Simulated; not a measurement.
# MoS2 (P6_3/mmc): one cell, many starting occupations (series 2), part 2 of 2

Aim: start the open shells of MoS2 (P6_3/mmc) from different occupation matrices at one fixed cell, and see in which states the SCF ends. Cell and atoms stay fixed.

DFT LDA+U (U_eff = 2 eV on Mo d), plane waves, PAW. The steps go on from the part before.

### Step 5. Random orbitals: fully mixed, one electron more

Input file input.yaml:

```yaml
crystal:
  lattice:
    - [3.16100152, 0.0, 0.0]
    - [-1.58050076, 2.73750762, 0.0]
    - [0.0, 0.0, 12.2949997]
  atoms:
    - { symbol: Mo, position: [0.3333333333, 0.6666666667, 0.25], spin: 3.0 }
    - { symbol: Mo, position: [0.6666666667, 0.3333333333, 0.75], spin: -3.0 }
    - { symbol: S, position: [0.3333333333, 0.6666666667, 0.6275] }
    - { symbol: S, position: [0.6666666667, 0.3333333333, 0.1275] }
    - { symbol: S, position: [0.3333333333, 0.6666666667, 0.8725] }
    - { symbol: S, position: [0.6666666667, 0.3333333333, 0.3725] }
basis:
  ecutwfc: 420
  ecutrho_ratio: 4
kpoints:
  mp_grid: { grid: [7, 7, 2] }
hamiltonian:
  xc: lda
  hubbard:
    sites:
      - { site: 0, l: d, u_eff: 2.0, starting_ns: [{ spin: up, occupation_matrix: s0up }, { spin: down, occupation_matrix: s0down }] }
      - { site: 1, l: d, u_eff: 2.0, starting_ns: [{ spin: up, occupation_matrix: s1up }, { spin: down, occupation_matrix: s1down }] }
    occupation_matrices:
      s0up:
        matrix:
          - [0.37154, 0.44278, 0.04334, 0.10889, 0.02437]
          - [0.44278, 0.63023, -0.0738, -0.00139, -0.07639]
          - [0.04334, -0.0738, 0.82379, 0.26355, -0.20185]
          - [0.10889, -0.00139, 0.26355, 0.43524, 0.37515]
          - [0.02437, -0.07639, -0.20185, 0.37515, 0.6892]
      s0down:
        matrix:
          - [0.02, 0.0, 0.0, 0.0, 0.0]
          - [0.0, 0.02, 0.0, 0.0, 0.0]
          - [0.0, 0.0, 0.02, 0.0, 0.0]
          - [0.0, 0.0, 0.0, 0.02, 0.0]
          - [0.0, 0.0, 0.0, 0.0, 0.02]
      s1up:
        matrix:
          - [0.02, 0.0, 0.0, 0.0, 0.0]
          - [0.0, 0.02, 0.0, 0.0, 0.0]
          - [0.0, 0.0, 0.02, 0.0, 0.0]
          - [0.0, 0.0, 0.0, 0.02, 0.0]
          - [0.0, 0.0, 0.0, 0.0, 0.02]
      s1down:
        matrix:
          - [0.57892, 0.10328, -0.11568, -0.37683, 0.2292]
          - [0.10328, 0.73076, 0.13433, -0.16041, -0.34]
          - [-0.11568, 0.13433, 0.88497, 0.01579, 0.20462]
          - [-0.37683, -0.16041, 0.01579, 0.28815, -0.12187]
          - [0.2292, -0.34, 0.20462, -0.12187, 0.46721]
    ns_hold: { iters: 5 }
scf:
  occupations: { method: gaussian, width: 0.05 }
  lower_state_search: "off"
  max_iter: 150
output:
  forces: true
  stress: true
  eigenvalues: true
  populations: true
  hubbard: { sites: [{ site: 0, l: d }, { site: 1, l: d }] }
magnetization:
  spin_polarized: true
```

The typed matrices are held for 5 cycles.

Launch:

```bash
dft run input.yaml --threads 4 --pin off --max-ram 6144MiB --backend cpu --events-out ev --progress --plain --runs-dir out
```

What it wrote (excerpt; [...] marks lines left out):

```text
Warning: crystal.symmetry: narrowed to the stabiliser of the occupation matrices — unitary ops 12 → 1, anti-unitary 12 → 0; lowered by the specified shells (site 0, l: d), (site 1, l: d); largest admitted image defect 4.4e-16, smallest excluded 4.9e-1 — at a splitting's scale: the group [...]
Warning: RAYON_NUM_THREADS=4 ignored (pool sized by the plan → 4); use --threads N
Mo: projections on atomic orbitals take those of the free atom [Ar 3d10] 4s2 4p6 4d5 5s1, of charge +0.00 (hamiltonian.pseudopotentials.projection_atoms); the dataset's partial waves leave at most 6.0e-6 of an orbital's norm unspanned inside its sphere
S: projections on atomic orbitals take those of the free atom [Ne] 3s2 3p4, of charge +0.00 (hamiltonian.pseudopotentials.projection_atoms); the dataset's partial waves leave at most 1.6e-7 of an orbital's norm unspanned inside its sphere
[...]
Pseudopotentials: kind: paw
Pseudopotential: Mo, paw, valence charge 14, recommended cutoff 420 eV (normal), Mo.paw
Pseudopotential: S, paw, valence charge 6, recommended cutoff 420 eV (normal), S.paw
Functional definition: SPW92
[...]
Crystal: 6 atoms, lattice volume = 106.392 Å³
Basis set: ecut = 420 eV, 2057 PW (Γ)
Bands: 35, of which v1, the nominal top of the filled ones, is band 26 counted from 1 (25 counted from 0)
[...]
WARN: the starting moments were not kept: the SCF closed with an absolute magnetisation of 5.7e-6 μB, where they sum to 6 μB in size (2 sites). That is at most 0.1 of that sum. Measured as dr2_m measures the in/out step, that magnetisation stands 4.1e-12 eV from none, at or under the [...]
WARN: hamiltonian.hubbard: on 4 of 4 specified blocks the occupation matrix of this SCF's result fails the test of the specified filling. At site 0 ↑ (sites count from 0 in the list of atoms of the cell that this SCF solves) the least filled combination of the orbitals specified full has [...]
     2      S      6.0272    -0.0000
     3      S      6.0271    -0.0000
     4      S      6.0272     0.0000
     5      S      6.0272    -0.0000
  spilling = 0.008019 (of n_electrons = 52.000000)
--- Occupation matrices: 2 shells (run DFT+U table (all-electron-ortho-atomic); ε = 1.26e-3) ---
  Mo0 d_4D: site group D3h (-6m2)
  Mo0 d_4D up     Tr n = 2.6187  λ = 0.477 0.477 0.535 0.535 0.595  [2× xz 0.50 E''(1.00) | 2× x2-y2 0.50 E'(1.00) | z2 1.00 A1'(1.00)]
  Mo0 d_4D dn     Tr n = 2.6187  λ = 0.477 0.477 0.535 0.535 0.595  [2× xz 0.50 E''(1.00) | 2× x2-y2 0.50 E'(1.00) | z2 1.00 A1'(1.00)]
  specified occupation → Mo0 d_4D up: matrix, ‖Δ‖_F = 1.0829, Tr Δ = +0.3313, displaced = 1.2073, d_λ = 0.9683; orbital distance = 1.7254
  specified occupation → Mo0 d_4D dn: matrix, ‖Δ‖_F = 1.1307, Tr Δ = -2.5187, displaced = 1.2594, d_λ = 1.1307; orbital distance = 0.0000
  Mo1 d_4D: site group D3h (-6m2)
  Mo1 d_4D up     Tr n = 2.6187  λ = 0.477 0.477 0.535 0.535 0.595  [2× xz 0.50 E''(1.00) | 2× x2-y2 0.50 E'(1.00) | z2 1.00 A1'(1.00)]
  Mo1 d_4D dn     Tr n = 2.6187  λ = 0.477 0.477 0.535 0.535 0.595  [2× xz 0.50 E''(1.00) | 2× x2-y2 0.50 E'(1.00) | z2 1.00 A1'(1.00)]
  specified occupation → Mo1 d_4D up: matrix, ‖Δ‖_F = 1.1307, Tr Δ = -2.5187, displaced = 1.2594, d_λ = 1.1307; orbital distance = 0.0000
  specified occupation → Mo1 d_4D dn: matrix, ‖Δ‖_F = 1.0798, Tr Δ = +0.3313, displaced = 1.2021, d_λ = 0.9683; orbital distance = 1.8213
  Tr n, λ and their labels are of the run-group-symmetrised matrices; stabiliser: 48 of 48 elements of G0×{1,Θ} (closed), max defect 1.7e-5 at τ = 2.7e-4
```

Wall time 15 s (4 threads of Intel Xeon Platinum 8488C (Sapphire Rapids), shared host); peak memory 0.69 GiB.

Result: a gap on the mesh of 0.92 eV, pressure 1.0 GPa, no moment over 0.05 μB in any sphere, largest force component 0.74 eV/Å, 1 symmetry operation imposed. The program reports that the typed filling wasn't kept.

The shells' filling, with natural orbitals sorted by occupation:

```csv
shell,channel,electrons,over 0.8,0.2 to 0.8,under 0.2
Mo 4d (atom 1),up,2.62,0,5,0
Mo 4d (atom 1),down,2.62,0,5,0
```

### Step 6. Random orbitals: drawn by pairs, first filling

input.yaml, as its differences from that of step 5:

```diff
@@ -6,4 +6,4 @@
   atoms:
-    - { symbol: Mo, position: [0.3333333333, 0.6666666667, 0.25], spin: 3.0 }
-    - { symbol: Mo, position: [0.6666666667, 0.3333333333, 0.75], spin: -3.0 }
+    - { symbol: Mo, position: [0.3333333333, 0.6666666667, 0.25], spin: 2.0 }
+    - { symbol: Mo, position: [0.6666666667, 0.3333333333, 0.75], spin: -2.0 }
     - { symbol: S, position: [0.3333333333, 0.6666666667, 0.6275] }
@@ -26,7 +26,7 @@
         matrix:
-          - [0.37154, 0.44278, 0.04334, 0.10889, 0.02437]
-          - [0.44278, 0.63023, -0.0738, -0.00139, -0.07639]
-          - [0.04334, -0.0738, 0.82379, 0.26355, -0.20185]
-          - [0.10889, -0.00139, 0.26355, 0.43524, 0.37515]
-          - [0.02437, -0.07639, -0.20185, 0.37515, 0.6892]
+          - [0.73413, 0.0, 0.41042, 0.0, 0.0]
+          - [0.0, 0.02, 0.0, 0.0, 0.0]
+          - [0.41042, 0.0, 0.25587, 0.0, 0.0]
+          - [0.0, 0.0, 0.0, 0.02, 0.0]
+          - [0.0, 0.0, 0.0, 0.0, 0.97]
       s0down:
@@ -47,8 +47,8 @@
         matrix:
-          - [0.57892, 0.10328, -0.11568, -0.37683, 0.2292]
-          - [0.10328, 0.73076, 0.13433, -0.16041, -0.34]
-          - [-0.11568, 0.13433, 0.88497, 0.01579, 0.20462]
-          - [-0.37683, -0.16041, 0.01579, 0.28815, -0.12187]
-          - [0.2292, -0.34, 0.20462, -0.12187, 0.46721]
-    ns_hold: { iters: 5 }
+          - [0.495, 0.0, 0.0, 0.475, 0.0]
+          - [0.0, 0.02, 0.0, 0.0, 0.0]
+          - [0.0, 0.0, 0.97, 0.0, 0.0]
+          - [0.475, 0.0, 0.0, 0.495, 0.0]
+          - [0.0, 0.0, 0.0, 0.0, 0.02]
+    ns_hold: { iters: 12 }
 scf:
```

The typed matrices put 0.97 on the chosen orbitals and 0.02 on the others, and are held for 12 cycles.

Launch:

```bash
dft run input.yaml --threads 4 --pin off --max-ram 6144MiB --backend cpu --events-out ev --progress --plain --runs-dir out
```

What it wrote (excerpt; [...] marks lines left out):

```text
Warning: crystal.symmetry: narrowed to the stabiliser of the occupation matrices — unitary ops 12 → 2, anti-unitary 12 → 0; lowered by the specified shells (site 0, l: d), (site 1, l: d); largest admitted image defect 4.4e-16, smallest excluded 7.1e-1 — at a splitting's scale: the group [...]
Warning: RAYON_NUM_THREADS=4 ignored (pool sized by the plan → 4); use --threads N
Mo: projections on atomic orbitals take those of the free atom [Ar 3d10] 4s2 4p6 4d5 5s1, of charge +0.00 (hamiltonian.pseudopotentials.projection_atoms); the dataset's partial waves leave at most 6.0e-6 of an orbital's norm unspanned inside its sphere
S: projections on atomic orbitals take those of the free atom [Ne] 3s2 3p4, of charge +0.00 (hamiltonian.pseudopotentials.projection_atoms); the dataset's partial waves leave at most 1.6e-7 of an orbital's norm unspanned inside its sphere
[...]
[... 4 set-up lines as earlier in the session ...]
[...]
Crystal: 6 atoms, lattice volume = 106.392 Å³
Basis set: ecut = 420 eV, 2057 PW (Γ)
Bands: 34, of which v1, the nominal top of the filled ones, is band 26 counted from 1 (25 counted from 0)
[...]
WARN: the starting moments were not kept: the SCF closed with an absolute magnetisation of 4.1e-6 μB, where they sum to 4 μB in size (2 sites). That is at most 0.1 of that sum. Measured as dr2_m measures the in/out step, that magnetisation stands 2.0e-12 eV from none, at or under the [...]
WARN: hamiltonian.hubbard: on 4 of 4 specified blocks the occupation matrix of this SCF's result fails the test of the specified filling. At site 0 ↑ (sites count from 0 in the list of atoms of the cell that this SCF solves) the least filled combination of the orbitals specified full has [...]
     2      S      6.0272     0.0000
     3      S      6.0272     0.0000
     4      S      6.0272     0.0000
     5      S      6.0272     0.0000
  spilling = 0.008019 (of n_electrons = 52.000000)
--- Occupation matrices: 2 shells (run DFT+U table (all-electron-ortho-atomic); ε = 5.95e-4) ---
  Mo0 d_4D: site group D3h (-6m2)
  Mo0 d_4D up     Tr n = 2.6187  λ = 0.477 0.477 0.535 0.535 0.595  [2× xz 0.50 E''(1.00) | 2× x2-y2 0.50 E'(1.00) | z2 1.00 A1'(1.00)]
  Mo0 d_4D dn     Tr n = 2.6187  λ = 0.477 0.477 0.535 0.535 0.595  [2× xz 0.50 E''(1.00) | 2× x2-y2 0.50 E'(1.00) | z2 1.00 A1'(1.00)]
  specified occupation → Mo0 d_4D up: matrix, ‖Δ‖_F = 1.0337, Tr Δ = -0.6187, displaced = 1.1517, d_λ = 1.0063; orbital distance = 0.9983
  specified occupation → Mo0 d_4D dn: matrix, ‖Δ‖_F = 1.1307, Tr Δ = -2.5187, displaced = 1.2594, d_λ = 1.1307; orbital distance = 0.0000
  Mo1 d_4D: site group D3h (-6m2)
  Mo1 d_4D up     Tr n = 2.6187  λ = 0.477 0.477 0.535 0.535 0.595  [2× xz 0.50 E''(1.00) | 2× x2-y2 0.50 E'(1.00) | z2 1.00 A1'(1.00)]
  Mo1 d_4D dn     Tr n = 2.6187  λ = 0.477 0.477 0.535 0.535 0.595  [2× xz 0.50 E''(1.00) | 2× x2-y2 0.50 E'(1.00) | z2 1.00 A1'(1.00)]
  specified occupation → Mo1 d_4D up: matrix, ‖Δ‖_F = 1.1307, Tr Δ = -2.5187, displaced = 1.2594, d_λ = 1.1307; orbital distance = 0.0000
  specified occupation → Mo1 d_4D dn: matrix, ‖Δ‖_F = 1.0861, Tr Δ = -0.6187, displaced = 1.2082, d_λ = 1.0063; orbital distance = 1.4142
  Tr n, λ and their labels are of the run-group-symmetrised matrices; stabiliser: 48 of 48 elements of G0×{1,Θ} (closed), max defect 2.2e-6 at τ = 1.3e-4
```

Wall time 15 s (4 threads of Intel Xeon Platinum 8488C (Sapphire Rapids), shared host); peak memory 0.59 GiB.

It ends with a gap on the mesh of 0.92 eV, pressure 1.0 GPa, no moment over 0.05 μB in any sphere, largest force component 0.74 eV/Å, 2 symmetry operations imposed. The program reports that the typed filling wasn't kept.

The shells' filling, with natural orbitals sorted by occupation:

```csv
shell,channel,electrons,over 0.8,0.2 to 0.8,under 0.2
Mo 4d (atom 1),up,2.62,0,5,0
Mo 4d (atom 1),down,2.62,0,5,0
```

### Step 7. Results

This closing draws on all 2 parts.

Energies count from the lowest free state and have the smearing extrapolated to zero.

| start | energy (meV/atom) | gap (eV) | pressure (GPa) | largest moment (μB) | SCF cycles | time |
| --- | --- | --- | --- | --- | --- | --- |
| natural orbitals of the symmetric run, filled by rank (earlier series) | 0.0 | 0.92 | 1.0 | 0.00 | 21 | 14 s |
| random orbitals: single harmonics, second filling | 0.0 | 0.92 | 1.0 | 0.00 | 24 | 15 s |
| random orbitals: drawn by pairs, first filling | 0.0 | 0.92 | 1.0 | 0.00 | 29 | 15 s |
| random orbitals: fully mixed, first filling | 0.0 | 0.92 | 1.0 | 0.00 | 27 | 27 s |
| random orbitals: single harmonics, first filling | 0.0 | 0.92 | 1.0 | 0.00 | 16 | 9.2 s |
| random orbitals: fully mixed, one electron more | 0.0 | 0.92 | 1.0 | 0.00 | 19 | 15 s |

The 6 free runs end within about 1 meV/atom of each other. The lowest state found need not be the ground state, and the geometry wasn't relaxed for any of them.
